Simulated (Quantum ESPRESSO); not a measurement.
# IrRu (P-6m2) in Quantum ESPRESSO: convergence with density cutoff

Aim: find how far density cutoff must go before the results for IrRu settle, at PBE. This setting moves, with any that are tied to it; all else stays.

All numbers are computed with Quantum ESPRESSO 7.5; they aren't measurements. Logs are shortened: lines on timing, memory, paths and dates and some standing lists are left out, and cuts for length are marked.

## 1. Starting point

Symmetry: P-6m2, No. 187, hexagonal system. The conventional cell has a = 2.725 Å, b = 2.725 Å, c = 4.331 Å, α = 90.00°, β = 90.00°, γ = 120.00°. Around Ir (site symmetry -6m2) lie 6 Ru at 2.68 Å and 6 Ir at 2.72 Å. Around Ru (site symmetry -6m2) lie 6 Ir at 2.68 Å and 6 Ru at 2.72 Å.

The cell comes from a database or a generator and needn't be the stable form of this composition.

## 2. With density cutoff 240 Ry

Input file pw.in:

```
&CONTROL
  calculation = 'scf'
  prefix = 'pwscf'
  outdir = './tmp'
  pseudo_dir = './pseudo'
  tprnfor = .true.
  tstress = .true.
  disk_io = 'nowf'
/
&SYSTEM
  ibrav = 0
  nat = 2
  ntyp = 2
  ecutwfc = 60
  ecutrho = 240
  nbnd = 23
  occupations = 'smearing'
  smearing = 'mv'
  degauss = 0.00367493
/
&ELECTRONS
  conv_thr = 4d-10
  electron_maxstep = 120
  mixing_beta = 0.5
/
ATOMIC_SPECIES
Ir   192.2170 Ir_pbe_v1.2.uspp.F.UPF
Ru   101.0700 Ru_ONCV_PBE-1.0.oncvpsp.upf
CELL_PARAMETERS angstrom
   2.7249110840    0.0000000000    0.0000000000
  -1.3624555420    2.3598422218    0.0000000000
   0.0000000000    0.0000000000    4.3306976446
ATOMIC_POSITIONS crystal
Ir     0.0000000000    0.0000000000    0.5000000000
Ru     0.6666666667    0.3333333333    0.0000000000
K_POINTS automatic
11 11 6 0 0 0
```

Potentials or basis: SSSP 1.3 efficiency PBE.

Started as:

```
> OMP_NUM_THREADS=1 pw.x -in pw.in > pw.out
```

pw.out:

```text
This program is part of the open-source Quantum ESPRESSO suite
     for quantum simulation of materials; please cite
[... 9 lines left out ...]
     --------------------
     sticks:   dense  smooth     PW     G-vecs:    dense   smooth      PW
     Sum         433     433    139                11777    11777    2033

     Using Slab Decomposition

     bravais-lattice index     =            0
     lattice parameter (alat)  =       5.1493  a.u.
     unit-cell volume          =     187.9273 (a.u.)^3
     number of atoms/cell      =            2
     number of atomic types    =            2
     number of electrons       =        31.00
     number of Kohn-Sham states=           23
     kinetic-energy cutoff     =      60.0000  Ry
     charge density cutoff     =     240.0000  Ry
     scf convergence threshold =      4.0E-10
     mixing beta               =       0.5000
     number of iterations used =            8  plain     mixing
     Exchange-correlation= PBE
                           (   1   4   3   4   0   0   0)

     celldm(1)=   5.149336  celldm(2)=   0.000000  celldm(3)=   0.000000
     celldm(4)=   0.000000  celldm(5)=   0.000000  celldm(6)=   0.000000

     crystal axes: (cart. coord. in units of alat)
               a(1) = (   1.000000   0.000000   0.000000 )
               a(2) = (  -0.500000   0.866025   0.000000 )
               a(3) = (   0.000000   0.000000   1.589299 )

     reciprocal axes: (cart. coord. in units 2 pi/alat)
               b(1) = (  1.000000  0.577350 -0.000000 )
               b(2) = (  0.000000  1.154701  0.000000 )
               b(3) = (  0.000000 -0.000000  0.629208 )

     PseudoPot. # 1 for Ir read from file:
     Ir_pbe_v1.2.uspp.F.UPF
     Pseudo is Ultrasoft + core correction, Zval = 15.0
     Generated by new atomic code, or converted to UPF format
     Using radial grid of  983 points,  7 beta functions with:
                l(1) =   0
                l(2) =   0
                l(3) =   1
                l(4) =   1
                l(5) =   1
                l(6) =   2
                l(7) =   2
     Q(r) pseudized with  8 coefficients,  rinner =    1.400   1.400   1.400
                                                       1.400   1.400

     PseudoPot. # 2 for Ru read from file:
     Ru_ONCV_PBE-1.0.oncvpsp.upf
     Pseudo is Norm-conserving, Zval = 16.0
     Generated using ONCVPSP code by D. R. Hamann
     Using radial grid of 1458 points,  6 beta functions with:
                l(1) =   0
                l(2) =   0
                l(3) =   1
                l(4) =   1
                l(5) =   2
                l(6) =   2

     atomic species   valence    mass     pseudopotential
     Ir               15.00   192.21700     Ir( 1.00)
     Ru               16.00   101.07000     Ru( 1.00)

     12 Sym. Ops. (no inversion) found

   Cartesian axes

     site n.     atom                  positions (alat units)
         1        Ir     tau(   1) = (   0.0000000   0.0000000   0.7946494  )
         2        Ru     tau(   2) = (   0.5000000   0.2886751   0.0000000  )

     number of k points=    64  Marzari-Vanderbilt smearing, width (Ry)=  0.0037
                       cart. coord. in units 2pi/alat
        k(    1) = (   0.0000000   0.0000000   0.0000000), wk =   0.0027548
        k(    2) = (   0.0000000   0.0000000   0.1048681), wk =   0.0055096
        k(    3) = (   0.0000000   0.0000000   0.2097361), wk =   0.0055096
        k(    4) = (   0.0000000   0.0000000  -0.3146042), wk =   0.0027548
        k(    5) = (   0.0000000   0.1049728   0.0000000), wk =   0.0165289
        k(    6) = (   0.0000000   0.1049728   0.1048681), wk =   0.0330579
[... 56 lines left out ...]
        k(   63) = (   0.2727273   0.5773503   0.2097361), wk =   0.0330579
        k(   64) = (   0.2727273   0.5773503  -0.3146042), wk =   0.0165289

     Dense  grid:    11777 G-vectors     FFT dimensions: (  25,  25,  45)

     Check: negative core charge=   -0.000001

     Initial potential from superposition of free atoms

     starting charge      30.4994, renormalised to      31.0000

     negative rho (up, down):  3.697E-01 0.000E+00
     Starting wfcs are   22 randomized atomic wfcs +    1 random wfcs

     Self-consistent Calculation

     iteration #  1     ecut=    60.00 Ry     beta= 0.50
     Davidson diagonalization with overlap
     ethr =  1.00E-02,  avg # of iterations =  4.1

     negative rho (up, down):  3.062E-01 0.000E+00

     total energy              =    -368.78732720 Ry
     estimated scf accuracy    <       2.86865714 Ry

     iteration #  2     ecut=    60.00 Ry     beta= 0.50
     Davidson diagonalization with overlap
     ethr =  9.25E-03,  avg # of iterations =  2.2
     Minimization algorithm failed to find Fermi energy: reverting to bisection
     Possible cause: smearing is larger than the electronic band-gap.

     negative rho (up, down):  3.190E-01 0.000E+00

     total energy              =    -369.08264589 Ry
     estimated scf accuracy    <      14.69979649 Ry

     iteration #  3     ecut=    60.00 Ry     beta= 0.50
     Davidson diagonalization with overlap
     ethr =  9.25E-03,  avg # of iterations =  2.0

     negative rho (up, down):  3.210E-01 0.000E+00

     total energy              =    -370.28675686 Ry
     estimated scf accuracy    <       0.17994389 Ry

     iteration #  4     ecut=    60.00 Ry     beta= 0.50
     Davidson diagonalization with overlap
     ethr =  5.80E-04,  avg # of iterations =  3.3
[... 69 lines left out ...]
     iteration # 12     ecut=    60.00 Ry     beta= 0.50
     Davidson diagonalization with overlap
     ethr =  2.68E-11,  avg # of iterations =  1.1

     negative rho (up, down):  3.169E-01 0.000E+00

     total energy              =    -370.33118265 Ry
     estimated scf accuracy    <          5.6E-10 Ry

     iteration # 13     ecut=    60.00 Ry     beta= 0.50
     Davidson diagonalization with overlap
     ethr =  1.82E-12,  avg # of iterations =  1.6

     negative rho (up, down):  3.169E-01 0.000E+00

     End of self-consistent calculation

          k = 0.0000 0.0000 0.0000 (  1461 PWs)   bands (ev):

   -48.8219 -25.3762 -25.0013 -25.0013 -18.8456 -18.3984 -18.3984  14.4887
    17.4083  20.8855  20.8855  21.3268  22.1007  22.1007  22.3783  22.3783
    24.6891  25.0998  25.0998  33.2337  35.0302  38.7073  41.2554

          k = 0.0000 0.0000 0.1049 (  1478 PWs)   bands (ev):

   -48.8221 -25.3691 -25.0012 -25.0012 -18.8587 -18.3987 -18.3987  14.7567
    17.5239  20.7713  20.7713  21.1705  21.8299  21.8299  22.8357  22.8357
    23.6813  25.1029  25.1029  34.6171  35.0400  38.2372  41.1563

          k = 0.0000 0.0000 0.2097 (  1478 PWs)   bands (ev):

   -48.8224 -25.3548 -25.0009 -25.0009 -18.8850 -18.3993 -18.3993  15.4022
    17.8170  20.6370  20.6370  20.7964  21.4783  21.4783  21.9412  23.6226
    23.6226  24.9454  24.9454  35.0243  37.5058  37.9338  39.9668
[... 355 lines left out ...]
          k = 0.2727 0.5774 0.2097 (  1462 PWs)   bands (ev):

   -48.7145 -25.4631 -25.3502 -25.2687 -18.9366 -18.8061 -18.7676  18.4289
    19.0122  19.3436  19.5096  20.6537  21.3753  22.5991  23.4683  24.9243
    25.3288  30.3935  31.1127  33.6049  34.1722  35.0353  35.6307

          k = 0.2727 0.5774-0.3146 (  1462 PWs)   bands (ev):

   -48.7144 -25.4645 -25.3507 -25.2710 -18.9346 -18.8049 -18.7634  18.6263
    18.6754  19.5328  19.7171  20.5954  21.3406  22.5764  22.9037  25.0371
    25.2813  31.3207  31.4744  32.5591  34.9673  35.0298  35.2246

     the Fermi energy is    24.4694 ev

!    total energy              =    -370.33118265 Ry
     estimated scf accuracy    <          2.0E-11 Ry
     smearing contrib. (-TS)   =      -0.00001690 Ry
     internal energy E=F+TS    =    -370.33116574 Ry

     The total energy is F=E-TS. E is the sum of the following terms:
     one-electron contribution =     -40.09641688 Ry
     hartree contribution      =      45.37748341 Ry
     xc contribution           =     -70.26425868 Ry
     ewald contribution        =    -305.34797359 Ry

     convergence has been achieved in  13 iterations

     negative rho (up, down):  3.169E-01 0.000E+00

     Forces acting on atoms (cartesian axes, Ry/au):

     atom    1 type  1   force =     0.00000000    0.00000000    0.00000000
     atom    2 type  2   force =     0.00000000    0.00000000    0.00000000

     Total force =     0.000000     Total SCF correction =     0.000000

     Computing stress (Cartesian axis) and pressure

     negative rho (up, down):  3.169E-01 0.000E+00
          total   stress  (Ry/bohr**3)                   (kbar)     P=       47.23
   0.00035027  -0.00000000   0.00000000           51.53       -0.00        0.00
  -0.00000000   0.00035027   0.00000000           -0.00       51.53        0.00
   0.00000000   0.00000000   0.00026267            0.00        0.00       38.64

=------------------------------------------------------------------------------=
   JOB DONE.
=------------------------------------------------------------------------------=
```

Run time: 26 s. Hardware: 1 thread of Intel Xeon Platinum 8488C (Sapphire Rapids), shared host; peak memory 0.12 GiB.

Results:

```
Free energy            : -5038.6124 eV
Pressure               : 4.7 GPa
Band gap on the k mesh : none (metal or under the smearing width)
```

## 3. With density cutoff 300 Ry

pw.in, as its differences from that of step 2:

```diff
@@ -14,3 +14,3 @@
   ecutwfc = 60
-  ecutrho = 240
+  ecutrho = 300
   nbnd = 23
```

Potentials or basis: SSSP 1.3 efficiency PBE.

Started as:

```
> OMP_NUM_THREADS=1 pw.x -in pw.in > pw.out
```

It took 26 s on 1 thread of Intel Xeon Platinum 8488C (Sapphire Rapids), shared host; peak memory 0.14 GiB.

Results:

```yaml
Free_energy: -5038.6125 eV
Pressure: 4.7 GPa
Band_gap_on_the_k_mesh: none (metal or under the smearing width)
```

## 4. With density cutoff 360 Ry

pw.in, as its differences from that of step 3:

```diff
@@ -14,3 +14,3 @@
   ecutwfc = 60
-  ecutrho = 300
+  ecutrho = 360
   nbnd = 23
```

Started as:

```
> OMP_NUM_THREADS=1 pw.x -in pw.in > pw.out
```

Wall time 27 s (1 thread of Intel Xeon Platinum 8488C (Sapphire Rapids), shared host); peak memory 0.16 GiB.

Results:

```
Free energy            : -5038.6125 eV
Pressure               : 4.7 GPa
Band gap on the k mesh : none (metal or under the smearing width)
```

## 5. With density cutoff 420 Ry

pw.in, as its differences from that of step 4:

```diff
@@ -14,3 +14,3 @@
   ecutwfc = 60
-  ecutrho = 360
+  ecutrho = 420
   nbnd = 23
```

Started as:

```
> OMP_NUM_THREADS=1 pw.x -in pw.in > pw.out
```

It took 28 s on 1 thread of Intel Xeon Platinum 8488C (Sapphire Rapids), shared host; peak memory 0.19 GiB.

What came out:

```
Free energy            : -5038.6125 eV
Pressure               : 4.7 GPa
Band gap on the k mesh : none (metal or under the smearing width)
```

## 6. With density cutoff 480 Ry

pw.in, as its differences from that of step 5:

```diff
@@ -14,3 +14,3 @@
   ecutwfc = 60
-  ecutrho = 420
+  ecutrho = 480
   nbnd = 23
```

Potentials or basis: SSSP 1.3 efficiency PBE.

Started as:

```
> OMP_NUM_THREADS=1 pw.x -in pw.in > pw.out
```

Wall time 29 s (1 thread of Intel Xeon Platinum 8488C (Sapphire Rapids), shared host); peak memory 0.22 GiB.

Results (log left out):

```
Free energy            : -5038.6125 eV
Pressure               : 4.7 GPa
Band gap on the k mesh : none (metal or under the smearing width)
```

## 7. With density cutoff 600 Ry

pw.in, as its differences from that of step 6:

```diff
@@ -14,3 +14,3 @@
   ecutwfc = 60
-  ecutrho = 480
+  ecutrho = 600
   nbnd = 23
```

Started as:

```
> OMP_NUM_THREADS=1 pw.x -in pw.in > pw.out
```

Wall time 31 s (1 thread of Intel Xeon Platinum 8488C (Sapphire Rapids), shared host); peak memory 0.28 GiB.

Results (log left out):

* Free energy: -5038.6125 eV
* Pressure: 4.7 GPa
* Band gap on the k mesh: none (metal or under the smearing width)

## 8. With density cutoff 720 Ry

pw.in, as its differences from that of step 7:

```diff
@@ -14,3 +14,3 @@
   ecutwfc = 60
-  ecutrho = 600
+  ecutrho = 720
   nbnd = 23
```

Started as:

```
> OMP_NUM_THREADS=1 pw.x -in pw.in > pw.out
```

It took 33 s on 1 thread of Intel Xeon Platinum 8488C (Sapphire Rapids), shared host; peak memory 0.34 GiB.

It converged, with:

| Property | Result |
| --- | --- |
| Free energy | -5038.6125 eV |
| Pressure | 4.7 GPa |
| Band gap on the k mesh | none (metal or under the smearing width) |

## 9. With density cutoff 960 Ry

pw.in, as its differences from that of step 8:

```diff
@@ -14,3 +14,3 @@
   ecutwfc = 60
-  ecutrho = 720
+  ecutrho = 960
   nbnd = 23
```

Potentials or basis: SSSP 1.3 efficiency PBE.

Started as:

```
> OMP_NUM_THREADS=1 pw.x -in pw.in > pw.out
```

It took 38 s on 1 thread of Intel Xeon Platinum 8488C (Sapphire Rapids), shared host; peak memory 0.49 GiB.

The run converged. Its results:

| Item | Value |
| --- | --- |
| Free energy | -5038.6126 eV |
| Pressure | 4.7 GPa |
| Band gap on the k mesh | none (metal or under the smearing width) |

## 10. Result

```csv
density cutoff,"energy less the tightest run, at zero smearing (meV/atom)",SCF cycles,CPU time (s),peak memory (GiB)
240 Ry,0.06,13,26,0.12
300 Ry,0.03,13,26,0.14
360 Ry,0.03,13,27,0.16
420 Ry,0.00,13,28,0.19
480 Ry,0.00,13,29,0.22
600 Ry,0.00,13,31,0.28
720 Ry,0.00,13,33,0.34
960 Ry,0.00,13,38,0.49
```

Against the tightest run, the energy stays within 1 meV/atom from 240 Ry on. The tightest run that finished is the yardstick and may itself not be fully converged.
